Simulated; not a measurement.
# Isostructural Ga3Cu, In3Cu, Tl3Cu: table of trends

Wanted for isostructural Ga3Cu, In3Cu, Tl3Cu: a table of trends.

All numbers are computed with the Python package of the program. Level of theory: DFT PBEsol, plane waves, PAW.

### 1 Starting point

Ga3Cu Pm-3m: The structure is cubic, space group Pm-3m (No. 221). Conventional cell: a = 4.035 Å, b = 4.035 Å, c = 4.035 Å, α = 90.00°, β = 90.00°, γ = 90.00°. Around Ga (site symmetry 4/mmm) lie 8 Ga at 2.85 Å and 4 Cu at 2.85 Å. Cu (site symmetry m-3m) has 12 Ga at 2.85 Å as nearest neighbours.

In3Cu Pm-3m: Symmetry: Pm-3m, No. 221, cubic system. The conventional cell has a = 4.483 Å, b = 4.483 Å, c = 4.483 Å, α = 90.00°, β = 90.00°, γ = 90.00°. In (site symmetry 4/mmm) is surrounded by 8 In at 3.17 Å and 4 Cu at 3.17 Å. Around Cu (site symmetry m-3m) lie 12 In at 3.17 Å.

Tl3Cu Pm-3m: The structure is cubic, space group Pm-3m (No. 221). Conventional cell: a = 4.717 Å, b = 4.717 Å, c = 4.717 Å, α = 90.00°, β = 90.00°, γ = 90.00°. Tl (site symmetry 4/mmm) is surrounded by 8 Tl at 3.34 Å and 4 Cu at 3.34 Å. Cu (site symmetry m-3m) is surrounded by 12 Tl at 3.34 Å.

Input file ga3cu_ga3cu.extxyz:

```xyz
4
Lattice="4.035333 0.0 0.0 0.0 4.035333 0.0 0.0 0.0 4.035333" Properties=species:S:1:pos:R:3 pbc="T T T"
Ga    0.00000000    2.01766650    2.01766650
Ga    2.01766650    0.00000000    2.01766650
Ga    2.01766650    2.01766650    0.00000000
Cu    0.00000000    0.00000000    0.00000000
```

Input file ga3cu_in3cu.vasp:

```text
In3Cu
1.0
   4.48276700    0.00000000    0.00000000
   0.00000000    4.48276700    0.00000000
   0.00000000    0.00000000    4.48276700
In Cu
3 1
Direct
   0.00000000    0.50000000    0.50000000
   0.50000000    0.00000000    0.50000000
   0.50000000    0.50000000    0.00000000
   0.00000000    0.00000000    0.00000000
```

ga3cu_tl3cu.xyz, read by the script:

```xyz
4
Lattice="4.716998 0.0 0.0 0.0 4.716998 0.0 0.0 0.0 4.716998" Properties=species:S:1:pos:R:3 pbc="T T T"
Tl    0.00000000    2.35849900    2.35849900
Tl    2.35849900    0.00000000    2.35849900
Tl    2.35849900    2.35849900    0.00000000
Cu    0.00000000    0.00000000    0.00000000
```

### 2 Script

trend.py

```python
"""Trends along isostructural compounds in space group Pm-3m, after relaxing cells and atoms."""

import warnings

import dft as az
from ase.io import read
import matplotlib.pyplot as plt
import numpy as np
import pandas as pd


def compute(name, crystal, relax=True):
    calc = (
        crystal.calculation()
        .functional("pbesol")
        .scf(tolerance=1e-09)
        .basis(460)
        .kpoints(spacing=0.14)
        .occupations("fermi_dirac", width=0.05)
        .stress()
        .band_table()
    )
    if relax:
        calc = calc.relax(force_tolerance=0.01, cell=True)
    return calc.run()

def bulk_modulus(name, outcome, step=0.01):
    # B = -V dP/dV from the pressures of two uniformly scaled cells, atoms held at their fractions
    pressure = []
    for factor in (1 - step, 1.0, 1 + step):
        cell = az.Crystal(lattice=az.Lattice.of(outcome.lattice.cell_ang * factor ** (1 / 3)))
        for site in outcome.report["lattice"]["sites"]:
            cell = cell.atom(site["symbol"], site["position_frac"])
        pressure.append(np.trace(compute(name, cell, relax=False).report["stress_gpa"]) / 3)
    slope, bend = (pressure[0] - pressure[2]) / (2 * step), abs(pressure[0] + pressure[2] - 2 * pressure[1])
    # a jump of mesh or basis between the cells shows as a kink: no modulus then
    return float(slope) if bend < 12 * step**2 * abs(slope) + 0.15 and abs(pressure[1]) < 1.5 else float("nan")


def volume_per_atom(outcome):
    return abs(np.linalg.det(outcome.lattice.cell_ang)) / len(outcome.lattice.sites)

warnings.simplefilter("ignore", az.DeckWarning)

phases = {}
ga3cu = az.Crystal.from_extxyz("ga3cu_ga3cu.extxyz")
phases["Ga3Cu"] = ga3cu
atoms = read("ga3cu_in3cu.vasp", format="vasp")
in3cu = az.Crystal.from_ase(atoms)
phases["In3Cu"] = in3cu
tl3cu = az.Crystal.from_extxyz("ga3cu_tl3cu.xyz")
phases["Tl3Cu"] = tl3cu

done = {}
for name, crystal in phases.items():
    try:
        done[name] = compute(name, crystal)
    except az.NonConvergedError as error:
        print(name, "did not converge:", str(error)[:120])

rows = [(name, volume_per_atom(o), bulk_modulus(name, o)) for name, o in done.items()]
print(pd.DataFrame(rows, columns=["compound", "V (A^3/atom)", "B (GPa)"]).round(4).to_string(index=False))
plt.figure(figsize=(4.5, 3))
plt.bar([row[0] for row in rows], [row[1] for row in rows])
plt.ylabel("V (A^3/atom)")
plt.tight_layout()
plt.savefig("trend.png", dpi=100)
```

### 3 The run

Command:

```bash
$ python trend.py
```

What it wrote:

```text
compound  V (A^3/atom)  B (GPa)
   Ga3Cu       15.3458  73.9175
   In3Cu       21.1017  57.4819
   Tl3Cu       23.8555  44.2783
```

Wall time 3.9 min (1 thread of Arm Neoverse V2, shared host); peak memory 0.7 GiB.

### 4 The engine's runs

From the records of these 12 runs:

| run | kind of run | system | energy (eV/atom) | final volume (Å³/atom) | pressure (GPa) | SCF cycles in all | CPU time (s) |
| --- | --- | --- | --- | --- | --- | --- | --- |
| 1 | relaxation | Ga3Cu (4 atoms) | -4454.5401 | 15.35 | -0.05 | 34 | 46 |
| 2 | relaxation | In3Cu (4 atoms) | -5791.0710 | 21.10 | -0.02 | 38 | 45 |
| 3 | relaxation | Tl3Cu (4 atoms) | -10118.6374 | 23.86 | -0.02 | 39 | 53 |
| 4 | single point | Ga3Cu (4 atoms) | -4454.5398 | 15.19 | 0.71 | 9 | 10 |
| 5 | single point | Ga3Cu (4 atoms) | -4454.5401 | 15.35 | -0.05 | 9 | 10 |
| 6 | single point | Ga3Cu (4 atoms) | -4454.5397 | 15.50 | -0.77 | 9 | 10 |
| 7 | single point | In3Cu (4 atoms) | -5791.0706 | 20.89 | 0.58 | 9 | 8.8 |
| 8 | single point | In3Cu (4 atoms) | -5791.0710 | 21.10 | -0.02 | 9 | 8.8 |
| 9 | single point | In3Cu (4 atoms) | -5791.0706 | 21.31 | -0.57 | 9 | 8.8 |
| 10 | single point | Tl3Cu (4 atoms) | -10118.6371 | 23.62 | 0.43 | 9 | 8.9 |
| 11 | single point | Tl3Cu (4 atoms) | -10118.6374 | 23.86 | -0.02 | 9 | 8.9 |
| 12 | single point | Tl3Cu (4 atoms) | -10118.6371 | 24.09 | -0.45 | 9 | 11 |

Energies are free energies F = E - TS of the smeared occupations. Totals carry meaning only in balanced differences at one level of theory.

### 5 How the relaxation of run 1 went

Relaxation path:

| step | E - E(step 1) (eV/cell) | largest force component (eV/Å) | pressure (GPa) | volume (Å³) |
| --- | --- | --- | --- | --- |
| 1 | 0.0000 | 0.0000 | -4.47 | 65.71 |
| 2 | -0.0654 | 0.0000 | 0.27 | 61.14 |
| 3 | -0.0654 | 0.0000 | -0.03 | 61.38 |
| 4 | -0.0641 | 0.0000 | -0.05 | 61.38 |

Step 1 is the start. Step 4 repeats the geometry before it on a plane-wave basis chosen anew for that cell, so its energy need not be comparable with the rows above.

|  | before | after | change |
| --- | --- | --- | --- |
| a (Å) | 4.035 | 3.945 | -2.2 % |
| b (Å) | 4.035 | 3.945 | -2.2 % |
| c (Å) | 4.035 | 3.945 | -2.2 % |
| volume (Å³/atom) | 16.43 | 15.35 | -6.6 % |
| shortest distance (Å) | 2.853 | 2.789 | -2.2 % |
| space group (0.01 Å) | Pm-3m | Pm-3m | same |

Forces and stress were held to the start's 48 operations: a distortion of lower symmetry was not tested.

### 6 The relaxation of run 2, step by step

The steps of the relaxation:

```csv
step,energy from step 1 (eV/cell),largest force component (eV/Å),pressure (GPa),volume (Å³)
1,0.0000,0.0000,-3.24,90.08
2,-0.0597,0.0000,0.83,83.23
3,-0.0623,0.0000,-0.10,84.55
4,-0.0624,0.0000,0.00,84.41
5,-0.0612,0.0000,-0.02,84.41
```

Step 1 is the start. Step 5 repeats the geometry before it on a plane-wave basis chosen anew for that cell, so its energy need not be comparable with the rows above.

|  | before | after | change |
| --- | --- | --- | --- |
| a (Å) | 4.483 | 4.387 | -2.1 % |
| b (Å) | 4.483 | 4.387 | -2.1 % |
| c (Å) | 4.483 | 4.387 | -2.1 % |
| volume (Å³/atom) | 22.52 | 21.10 | -6.3 % |
| shortest distance (Å) | 3.170 | 3.102 | -2.1 % |
| space group (0.01 Å) | Pm-3m | Pm-3m | same |

The run keeps the 48 symmetry operations of the start, so it could not have lowered the symmetry.

### 7 Results

| quantity | value |
| --- | --- |
| runs compared | 12 |
| Ga3Cu (run 1): relaxed volume, space group | 15.35 Å³/atom, Pm-3m |
| In3Cu (run 2): relaxed volume, space group | 21.10 Å³/atom, Pm-3m |
| Tl3Cu (run 3): relaxed volume, space group | 23.86 Å³/atom, Pm-3m |

In words: By relaxed volume an atom the order is Ga3Cu (run 1) < In3Cu (run 2) < Tl3Cu (run 3). The dearest, run 3, took some 6.1 times as long as run 8. In run 1, the volume shrank by 6.6 % over 2 moves, and the space group stayed Pm-3m. In run 2, over 3 moves the cell shrank by 6.3 % in volume, and the space group stayed Pm-3m. What to keep in mind:
- No spin polarisation was allowed.
- The program warned that this SCF threshold is loose for forces or stresses.
- Pressure is positive in compression.
- Spin-orbit coupling, which matters for elements this heavy, is left out.
- Some members of the series are computed structures and not known phases.
